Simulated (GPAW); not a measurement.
# Li3Pr (Fm-3m) in GPAW: convergence with bands over the usual count

Aim: find how far bands over the usual count must go before the results for Li3Pr settle, at PBE. This setting moves, with any that are tied to it; all else stays.

Everything below comes from runs of GPAW 26.7.0. Logs are shortened: lines on timing, memory, paths and dates and some standing lists are left out, and cuts for length are marked. The log counts tension as positive stress, the text compression.

### Step 1. Starting point

Symmetry: Fm-3m, No. 225, cubic system. The conventional cell has a = 7.357 Å, b = 7.357 Å, c = 7.357 Å, α = 90.00°, β = 90.00°, γ = 90.00°. Pr (site symmetry m-3m) has 8 Li at 3.19 Å as nearest neighbours. Li (site symmetry m-3m) is surrounded by 8 Li at 3.19 Å. Li (site symmetry -43m) has 4 Pr at 3.19 Å and 4 Li at 3.19 Å as nearest neighbours.

The cell comes from a database or a generator and needn't be the stable form of this composition.

### Step 2. With bands over the usual count 0.72

File run.py:

```python
from ase.dft.bandgap import bandgap
from ase.io import read, write
from ase.units import GPa
from gpaw import GPAW, PW

atoms = read('Li3Pr.xyz')
atoms.set_initial_magnetic_moments([2.0, 0.0, 0.0, 0.0])

calc = GPAW(mode=PW(800),
            xc='PBE',
            kpts={'size': (5, 5, 5), 'gamma': True},
            occupations={'name': 'fermi-dirac', 'width': 0.05},
            nbands=16,
            convergence={'density': 1e-05, 'energy': 1e-05},
            maxiter=100,
            txt='gpaw.txt')
atoms.calc = calc
energy = atoms.get_potential_energy()
forces = atoms.get_forces()
stress = atoms.get_stress()
calc.write('gs.gpw')
write('result.traj', atoms)
print(f'Energy: {energy:.6f} eV')
print('Forces (eV/A):')
print(forces.round(4))
print('Stress (GPa):', (stress / GPa).round(3))
print('Moments:', calc.get_magnetic_moments().round(3))
print('Fermi level:', round(calc.get_fermi_level(), 4), 'eV')
print(f'Gap: {bandgap(calc)[0]:.4f} eV, direct: {bandgap(calc, direct=True)[0]:.4f} eV')
```

File Li3Pr.xyz:

```xyz
4
Lattice="0.0000000000 3.6786180000 3.6786180000 3.6786180000 0.0000000000 3.6786180000 3.6786180000 3.6786180000 0.0000000000" Properties=species:S:1:pos:R:3 pbc="T T T"
Pr     0.0000000000      0.0000000000      0.0000000000
Li     3.6786180000      3.6786180000      3.6786180000
Li     5.5179270000      5.5179270000      5.5179270000
Li     1.8393090000      1.8393090000      1.8393090000
```

Potentials or basis: GPAW PAW data sets (gpaw-data 1.2.1), pw.

The run is started by

```sh
$ OMP_NUM_THREADS=1 python run.py
```

gpaw.txt:

```text
__  _  _
 | _ |_)|_||  |
 |__||  | ||/\| - 26.7.0

Input parameters:
  mode=PW(ecut=800.0),
  convergence={'density': 1e-05, 'energy': 1e-05},
  kpts=MonkhorstPack(size=(5, 5, 5), gamma=True),
  maxiter=100,
  nbands=16,
  occupations=Occupations(name='fermi-dirac', width=0.05),
  xc=XC(name='PBE')

Diagonalizing LCAO Hamiltonian
Converting LCAO to pw mode

                        Li

                  Li

             Li

       Pr

Atoms  # Å, Bohr magnetons
|   | symbol |        x |        y |        z |    initial magnetic moments |
|---|--------|----------|----------|----------|-----------------------------|
| 0 |     Pr | 0.000000 | 0.000000 | 0.000000 | ( 0.0000,  0.0000,  2.0000) |
| 1 |     Li | 3.678618 | 3.678618 | 3.678618 | ( 0.0000,  0.0000,  0.0000) |
| 2 |     Li | 5.517927 | 5.517927 | 5.517927 | ( 0.0000,  0.0000,  0.0000) |
| 3 |     Li | 1.839309 | 1.839309 | 1.839309 | ( 0.0000,  0.0000,  0.0000) |

Unit cell  # Å
| periodic |        x |        y |        z |  lengths |    angles |
|----------|----------|----------|----------|----------|-----------|
|      yes | 0.000000 | 3.678618 | 3.678618 | 5.202351 | 60.000000 |
|      yes | 3.678618 | 0.000000 | 3.678618 | 5.202351 | 60.000000 |
|      yes | 3.678618 | 3.678618 | 0.000000 | 5.202351 | 60.000000 |

Number of symmetries: 48
Symmetry operations  # r_c * U_cc + t_c -> r_c
|    | kind |            matrix            |
|----|------|------------------------------|
|  0 |  σ   |  1, 0, 0,  1, 0,-1,  1,-1, 0 |
|  1 |  C2  |  1, 0, 0,  1,-1, 0,  1, 0,-1 |
|  2 |  E   |  1, 0, 0,  0, 1, 0,  0, 0, 1 |
|  3 |  σ   |  1, 0, 0,  0, 0, 1,  0, 1, 0 |
|  4 |  C4  |  1, 0,-1,  1, 0, 0,  1,-1, 0 |
|  5 |  S6  |  1, 0,-1,  1,-1, 0,  1, 0, 0 |
|  6 |  σ   |  1, 0,-1,  0, 1,-1,  0, 0,-1 |
|  7 |  C3  |  1, 0,-1,  0, 0,-1,  0, 1,-1 |
|  8 |  S6  |  1,-1, 0,  1, 0, 0,  1, 0,-1 |
|  9 |  C4  |  1,-1, 0,  1, 0,-1,  1, 0, 0 |
| 10 |  C3  |  1,-1, 0,  0,-1, 1,  0,-1, 0 |
| 11 |  σ   |  1,-1, 0,  0,-1, 0,  0,-1, 1 |
| 12 |  σ   |  0, 1, 0,  1, 0, 0,  0, 0, 1 |
| 13 |  C4  |  0, 1, 0,  0, 1,-1, -1, 1, 0 |
| 14 |  C3  |  0, 1, 0,  0, 0, 1,  1, 0, 0 |
| 15 |  S6  |  0, 1, 0, -1, 1, 0,  0, 1,-1 |
| 16 |  C2  |  0, 1,-1,  1, 0,-1,  0, 0,-1 |
| 17 |  σ   |  0, 1,-1,  0, 1, 0, -1, 1, 0 |
| 18 |  S4  |  0, 1,-1,  0, 0,-1,  1, 0,-1 |
| 19 |  C4  |  0, 1,-1, -1, 1, 0,  0, 1, 0 |
| 20 |  C3  |  0, 0, 1,  1, 0, 0,  0, 1, 0 |
| 21 |  σ   |  0, 0, 1,  0, 1, 0,  1, 0, 0 |
| 22 |  S6  |  0, 0, 1,  0,-1, 1, -1, 0, 1 |
| 23 |  C4  |  0, 0, 1, -1, 0, 1,  0,-1, 1 |
| 24 |  S4  |  0, 0,-1,  1, 0,-1,  0, 1,-1 |
| 25 |  C3  |  0, 0,-1,  0, 1,-1,  1, 0,-1 |
| 26 |  C2  |  0, 0,-1,  0,-1, 0, -1, 0, 0 |
| 27 |  S6  |  0, 0,-1, -1, 0, 0,  0,-1, 0 |
| 28 |  S4  |  0,-1, 1,  1,-1, 0,  0,-1, 0 |
| 29 |  C4  |  0,-1, 1,  0, 0, 1, -1, 0, 1 |
| 30 |  C2  |  0,-1, 1,  0,-1, 0,  1,-1, 0 |
| 31 |  σ   |  0,-1, 1, -1, 0, 1,  0, 0, 1 |
| 32 |  C3  |  0,-1, 0,  1,-1, 0,  0,-1, 1 |
| 33 |  S6  |  0,-1, 0,  0, 0,-1, -1, 0, 0 |
| 34 |  S4  |  0,-1, 0,  0,-1, 1,  1,-1, 0 |
| 35 |  C2  |  0,-1, 0, -1, 0, 0,  0, 0,-1 |
| 36 |  C2  | -1, 1, 0,  0, 1, 0,  0, 1,-1 |
| 37 |  S6  | -1, 1, 0,  0, 1,-1,  0, 1, 0 |
| 38 |  S4  | -1, 1, 0, -1, 0, 1, -1, 0, 0 |
[... 117 lines left out ...]
  Good broyden scale: 1.0
  Trust region scale: 1.0
  Backstep threshold: 4.0
  History deletion threshold: 6.0
  Fourier metric: weight=20.0, sigma=0.015

occupation numbers:
  Fermi-Dirac:
    width: 0.0500  # eV

poisson solver:
  ecut: 6400.0  # eV

xc functional:
  name: PBE with 2 nearest neighbor stencil

convergence criteria:
- Maximum integral of absolute [dens]ity change: 1e-05 electrons / valence electron
- Maximum [total energy] change in last 3 cyles: 1e-05 eV / valence electron
- Maximum integral of absolute [eigenst]ate change: 4e-08 eV^2 / valence electron
maximum number of iterations: 100

SCF iterations
|iter     | |      energy | eigst |  dens |  magmom |
|---------|-|-------------|-------|-------|---------|
|iter:   1| |  -29.242071 | +0.46 |       |  +2.0138|
|iter:   2| |  -21.954190 | -0.50 | -0.31 |  +1.9167|
|iter:   3| | -120.271242 | +2.11 | -0.35 |  +0.7025|
|iter:   4| |  -26.792788 | +0.40 | -0.02 |  +0.9651|
|iter:   5| |  -15.220790 | +0.57 | -0.01 |  +1.7192|
|iter:   6| |   -9.961277 | +0.14 | -0.40 |  +1.3861|
|iter:   7| |   -9.689413 | -0.59 | -0.36 |  +1.5846|
|iter:   8| |  -13.694605 | -0.28 | -0.81 |  +1.4757|
|iter:   9| |  -13.284294 | -1.12 | -0.13 |  +1.4835|
|iter:  10| |  -12.870787 | -2.27 | -0.15 |  +1.4900|
|iter:  11| |   -9.472486 | -0.84 | -0.16 |  +1.4701|
[... 26 lines left out ...]
|iter:  38| |   -9.681072c| -4.86 | -5.41c|  +4.0486|
|iter:  39| |   -9.681073c| -5.08 | -5.61c|  +4.0486|
|iter:  40| |   -9.681074c| -5.18 | -6.26c|  +4.0486|
|iter:  41| |   -9.681074c| -5.40 | -5.85c|  +4.0486|
|iter:  42| |   -9.681074c| -5.51 | -5.82c|  +4.0486|
|iter:  43| |   -9.681074c| -5.74 | -6.30c|  +4.0486|
|iter:  44| |   -9.681075c| -5.86 | -6.00c|  +4.0486|
|iter:  45| |   -9.681074c| -6.08 | -5.31c|  +4.0486|
|iter:  46| |   -9.681075c| -6.20 | -6.51c|  +4.0486|
|iter:  47| |   -9.681075c| -6.42 | -6.60c|  +4.0486|
|iter:  48| |   -9.681075c| -6.54 | -6.51c|  +4.0486|
|iter:  49| |   -9.681075c| -6.76 | -6.27c|  +4.0486|
|iter:  50| |   -9.681075c| -6.89 | -6.85c|  +4.0486|
|iter:  51| |   -9.681075c| -7.11 | -6.89c|  +4.0486|
|iter:  52| |   -9.681075c| -7.23 | -7.16c|  +4.0486|
|iter:  53| |   -9.681075c| -7.45c| -7.15c|  +4.0486|

Converged in 53 steps
Energy contributions relative to reference atoms: (reference = -251967.910650)

Energy contributions:
  Kinetic:         -32.866512
  Coulomb:          27.715471
  Zero:              1.720547
  External:          0.000000
  Xc:               -6.155915
  Entropy:          -0.189330
  Spinorbit:         0.000000
  ----------------------------
  Free energy:      -9.775740
  Extrapolated:     -9.681075

dipole moment: (-45.872179, -45.872179, -45.872179)  # |e|*Ang

Total magnetic moment: (0.000000, 0.000000, 4.048567)

Local magnetic moments
|        x |        y |        z |
|----------|----------|----------|
| 0.000000 | 0.000000 | 2.404854 |  # Pr   0
| 0.000000 | 0.000000 | 0.024458 |  # Li   1
| 0.000000 | 0.000000 | 0.057662 |  # Li   2
| 0.000000 | 0.000000 | 0.057662 |  # Li   3

Fermi level: 3.396
Eigenvalues  # (at kpt = [0.000, 0.000, 0.000])
| band index |      eig [eV] | occ [0-1] |      eig [eV] | occ [0-1] |
|------------|---------------|-----------|---------------|-----------|
|          0 |       -33.010 |     1.000 |       -31.717 |     1.000 |
|          1 |       -14.998 |     1.000 |       -13.906 |     1.000 |
|          2 |       -14.998 |     1.000 |       -13.906 |     1.000 |
|          3 |       -14.998 |     1.000 |       -13.906 |     1.000 |
|          4 |        -0.361 |     1.000 |         0.306 |     1.000 |
|          5 |         3.128 |     0.995 |         3.947 |     0.000 |
[... 8 lines left out ...]
|         14 |         3.495 |     0.120 |         5.157 |     0.000 |
|         15 |         4.837 |     0.000 |         5.541 |     0.000 |

No gap
No difference between direct/indirect transitions

Forces  # eV/Ang
|        x |        y |        z |
|----------|----------|----------|
|  0.00000 |  0.00000 |  0.00000 |  # Pr   0
|  0.00000 |  0.00000 | -0.00000 |  # Li   1
|  0.00000 |  0.00000 |  0.00000 |  # Li   2
| -0.00000 | -0.00000 |  0.00000 |  # Li   3

Stress tensor  # eV/Ang^3
|         x |         y |         z |
|-----------|-----------|-----------|
| -0.003224 |  0.000000 | -0.000000 |
|  0.000000 | -0.003224 | -0.000000 |
| -0.000000 | -0.000000 | -0.003224 |

# Writing to gs.gpw (mode='')
```

stdout:

```text
Energy: -9.681075 eV
Forces (eV/A):
[[ 0.  0.  0.]
 [ 0.  0. -0.]
 [ 0.  0.  0.]
 [-0. -0.  0.]]
Stress (GPa): [-0.517 -0.517 -0.517 -0.    -0.     0.   ]
Moments: [2.405 0.024 0.058 0.058]
Fermi level: 3.3959 eV
Gap: 0.0000 eV, direct: 0.0000 eV
```

Wall time 3 min (1 thread of Arm Neoverse V1, shared host); peak memory 0.29 GiB.

Results:

```yaml
Free_energy: -9.7757 eV
Pressure: 0.5 GPa
Band_gap_on_the_k_mesh: none (metal or under the smearing width)
Net_moment: 4.05 μB per cell
Site_moments: Pr +2.40; Li +0.02, +0.06 μB
```

### Step 3. With bands over the usual count 0.8

run.py, as its differences from that of step 2:

```diff
@@ -12,3 +12,3 @@
             occupations={'name': 'fermi-dirac', 'width': 0.05},
-            nbands=16,
+            nbands=18,
             convergence={'density': 1e-05, 'energy': 1e-05},
```

Li3Pr.xyz is that of step 2.

Potentials or basis: GPAW PAW data sets (gpaw-data 1.2.1), pw.

The run is started by

```sh
$ OMP_NUM_THREADS=1 python run.py
```

Run time: 2.2 min. Hardware: 1 thread of Arm Neoverse V1, shared host; peak memory 0.3 GiB.

The run converged. Its results:

- Free energy: -9.7757 eV
- Pressure: 0.5 GPa
- Band gap on the k mesh: none (metal or under the smearing width)
- Net moment: 4.05 μB per cell
- Site moments: Pr +2.40; Li +0.02, +0.06 μB

### Step 4. With bands over the usual count 0.9

run.py, as its differences from that of step 3:

```diff
@@ -12,3 +12,3 @@
             occupations={'name': 'fermi-dirac', 'width': 0.05},
-            nbands=18,
+            nbands=20,
             convergence={'density': 1e-05, 'energy': 1e-05},
```

Li3Pr.xyz is that of step 3.

The run is started by

```sh
$ OMP_NUM_THREADS=1 python run.py
```

It took 2.6 min on 1 thread of Arm Neoverse V1, shared host; peak memory 0.3 GiB.

Results (log left out):

```
Free energy            : -9.7757 eV
Pressure               : 0.5 GPa
Band gap on the k mesh : none (metal or under the smearing width)
Net moment             : 4.05 μB per cell
Site moments           : Pr +2.40; Li +0.02, +0.06 μB
```

### Step 5. With bands over the usual count 1

run.py, as its differences from that of step 4:

```diff
@@ -12,3 +12,3 @@
             occupations={'name': 'fermi-dirac', 'width': 0.05},
-            nbands=20,
+            nbands=22,
             convergence={'density': 1e-05, 'energy': 1e-05},
```

Li3Pr.xyz is that of step 4.

The run is started by

```sh
$ OMP_NUM_THREADS=1 python run.py
```

Wall time 3.5 min (1 thread of Arm Neoverse V1, shared host); peak memory 0.31 GiB.

Results (log left out):

```
Free energy            : -9.7757 eV
Pressure               : 0.5 GPa
Band gap on the k mesh : none (metal or under the smearing width)
Net moment             : 4.05 μB per cell
Site moments           : Pr +2.40; Li +0.02, +0.06 μB
```

### Step 6. With bands over the usual count 1.3

run.py, as its differences from that of step 5:

```diff
@@ -12,3 +12,3 @@
             occupations={'name': 'fermi-dirac', 'width': 0.05},
-            nbands=22,
+            nbands=29,
             convergence={'density': 1e-05, 'energy': 1e-05},
```

Li3Pr.xyz is that of step 5.

Potentials or basis: GPAW PAW data sets (gpaw-data 1.2.1), pw.

The run is started by

```sh
$ OMP_NUM_THREADS=1 python run.py
```

Wall time 3.7 min (1 thread of Arm Neoverse V1, shared host); peak memory 0.32 GiB.

Results (log left out):

```yaml
Free_energy: -9.7757 eV
Pressure: 0.5 GPa
Band_gap_on_the_k_mesh: none (metal or under the smearing width)
Net_moment: 4.05 μB per cell
Site_moments: Pr +2.40; Li +0.02, +0.06 μB
```

### Step 7. With bands over the usual count 1.7

run.py, as its differences from that of step 6:

```diff
@@ -12,3 +12,3 @@
             occupations={'name': 'fermi-dirac', 'width': 0.05},
-            nbands=29,
+            nbands=38,
             convergence={'density': 1e-05, 'energy': 1e-05},
```

Li3Pr.xyz is that of step 6.

The run is started by

```sh
$ OMP_NUM_THREADS=1 python run.py
```

Run time: 5.4 min. Hardware: 1 thread of Arm Neoverse V1, shared host; peak memory 0.33 GiB.

The run converged. Its results:

```
Free energy            : -9.7757 eV
Pressure               : 0.5 GPa
Band gap on the k mesh : none (metal or under the smearing width)
Net moment             : 4.05 μB per cell
Site moments           : Pr +2.40; Li +0.02, +0.06 μB
```

### Step 8. With bands over the usual count 2.5

run.py, as its differences from that of step 7:

```diff
@@ -12,3 +12,3 @@
             occupations={'name': 'fermi-dirac', 'width': 0.05},
-            nbands=38,
+            nbands=55,
             convergence={'density': 1e-05, 'energy': 1e-05},
```

Li3Pr.xyz is that of step 7.

The run is started by

```sh
$ OMP_NUM_THREADS=1 python run.py
```

Run time: 8.8 min. Hardware: 1 thread of Arm Neoverse V1, shared host; peak memory 0.37 GiB.

Results (log left out):

```
Free energy            : -9.7757 eV
Pressure               : 0.5 GPa
Band gap on the k mesh : none (metal or under the smearing width)
Net moment             : 4.05 μB per cell
Site moments           : Pr +2.40; Li +0.02, +0.06 μB
```

### Step 9. Summary

```tsv
bands over the usual count	energy less the tightest run, at zero smearing (meV/atom)	SCF cycles	CPU time (s)	peak memory (GiB)
0.72	0.00	53	180	0.29
0.8	0.00	30	130	0.3
0.9	0.00	34	160	0.3
1	0.00	39	210	0.31
1.3	0.00	32	220	0.32
1.7	0.00	37	330	0.33
2.5	0.00	41	530	0.37
```

Against the tightest run, the energy stays within 1 meV/atom from 0.72 on. The tightest run that finished is the yardstick and may itself not be fully converged.

Caveats: one-centre terms of the f shell are cut off; the magnetic or orbital state may not be the lowest; spin-orbit coupling is left out, which moves the levels of the heavy elements; without U or exact exchange the f levels are misplaced, which can close gaps and shift moments and volumes.
